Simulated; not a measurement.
# TlInTe2: one candidate structure, part 3 of 3

Aim: relax TlInTe2 from this start, structure reported for this formula (I4/mcm, No. 140), and see where it ends.

DFT PBE, scalar-relativistic, plane waves, PAW.

## Step 4: Relaxation repeated from the new cell

The input, input.yaml:

```yaml
crystal:
  lattice:
    - [-4.3536469788, 4.3536469788, 3.6591340911]
    - [4.3536469788, -4.3536469788, 3.6591340911]
    - [4.3536469788, 4.3536469788, -3.6591340911]
  atoms:
    - { symbol: Tl, position: [0.25, 0.25, 0.0] }
    - { symbol: Tl, position: [0.75, 0.75, 0.0] }
    - { symbol: In, position: [0.75, 0.25, 0.5] }
    - { symbol: In, position: [0.25, 0.75, 0.5] }
    - { symbol: Te, position: [0.6785194131, 0.1785194131, 0.8570388262] }
    - { symbol: Te, position: [0.1785194131, 0.3214805869, 0.5] }
    - { symbol: Te, position: [0.3214805869, 0.8214805869, 0.1429611738] }
    - { symbol: Te, position: [0.8214805869, 0.6785194131, 0.5] }
basis:
  ecutwfc: 420
kpoints:
  mp_grid: { grid: [6, 6, 6] }
hamiltonian:
  xc: pbe
scf:
  occupations: { method: gaussian, width: 0.02 }
output:
  forces: true
  stress: true
  eigenvalues: true
relax:
  adjacent_minimum: "off"
  f_tol: 0.01
  max_steps: 80
  cell: { stress_tol: 0.05 }
```

Started as:

```console
$ dft run input.yaml --threads 1 --pin off --max-ram 2560MiB --backend cpu --events-out ev --progress --plain --runs-dir out
```

The program printed (excerpt; [...] marks lines left out):

```text
Warning: RAYON_NUM_THREADS=1 ignored (pool sized by the plan → 1); use --threads N
[...]
Pseudopotentials: kind: paw
Pseudopotential: Tl, paw, valence charge 13, recommended cutoff 420 eV (normal), Tl.paw
Pseudopotential: In, paw, valence charge 13, recommended cutoff 420 eV (normal), In.paw
Pseudopotential: Te, paw, valence charge 16, recommended cutoff 420 eV (normal), Te.paw
Functional definition: PBE
[...]
Crystal: 8 atoms, lattice volume = 277.424 Å³
[...]
    - { symbol: Tl, position: [0.7500000000000001, 0.7500000000000001, 0.0] }
    - { symbol: In, position: [0.75, 0.2500000000000001, 0.5] }
    - { symbol: In, position: [0.2500000000000001, 0.75, 0.5] }
    - { symbol: Te, position: [0.6785194131000001, 0.17851941310000002, 0.8570388262000002] }
    - { symbol: Te, position: [0.1785194131, 0.3214805869, 0.5] }
    - { symbol: Te, position: [0.3214805869000001, 0.8214805869000001, 0.1429611738] }
    - { symbol: Te, position: [0.8214805869000001, 0.6785194131000001, 0.5] }
```

It took 77 s on 1 thread of Arm Neoverse V2, shared host; peak memory 0.76 GiB.

The steps of the relaxation:

```
step  E - E(step 1) (eV/cell)  largest force component (eV/Å)  pressure (GPa)  volume (Å³)
   1                   0.0000                          0.0023            0.01       277.42
   2                   0.0000                          0.0023            0.01       277.42
```

Step 1 is the start. Step 2 repeats the geometry before it on a plane-wave basis chosen anew for that cell, so its energy need not be comparable with the rows above.

Lengths and angles in the start's conventional setting:

|  | before | after | change |
| --- | --- | --- | --- |
| a (Å) | 8.707 | 8.707 | 0.0 % |
| b (Å) | 8.707 | 8.707 | 0.0 % |
| c (Å) | 7.318 | 7.318 | 0.0 % |
| volume (Å³/atom) | 34.68 | 34.68 | 0.0 % |
| shortest distance (Å) | 2.860 | 2.860 | 0.0 % |
| space group (0.01 Å) | I4/mcm | I4/mcm | same |

The run keeps the 16 symmetry operations of the start, so it could not have lowered the symmetry.

## Step 5: Results

This closing draws on all 3 parts. Changes of volume or cell count from the first structure of part 1.

Formation energies count from the elements, computed with the same settings in runs not shown here.

| quantity | value |
| --- | --- |
| cell (conventional) | a = 8.707 Å, b = 8.707 Å, c = 7.318 Å, α = 90.00°, β = 90.00°, γ = 90.00° |
| space group | I4/mcm (No. 140) |
| volume | 34.68 Å³/atom |
| gap on the mesh | 0.68 eV |
| formation energy from the elements | -0.369 eV/atom |

In words: The space group stayed I4/mcm, and from the first guess the volume went from 32.38 to 34.68 Å³/atom. With -0.37 eV/atom it lies under the elements, which doesn't yet make it stable against other compounds of them. Spin-orbit coupling is left out, which matters for the bands of Te, Tl.

These are semilocal Kohn-Sham gaps, which aren't the measured quantity. Such gaps usually fall short of the measured ones; spin-orbit coupling, left out here, narrows gaps with Te, Tl, so the two errors partly cancel.
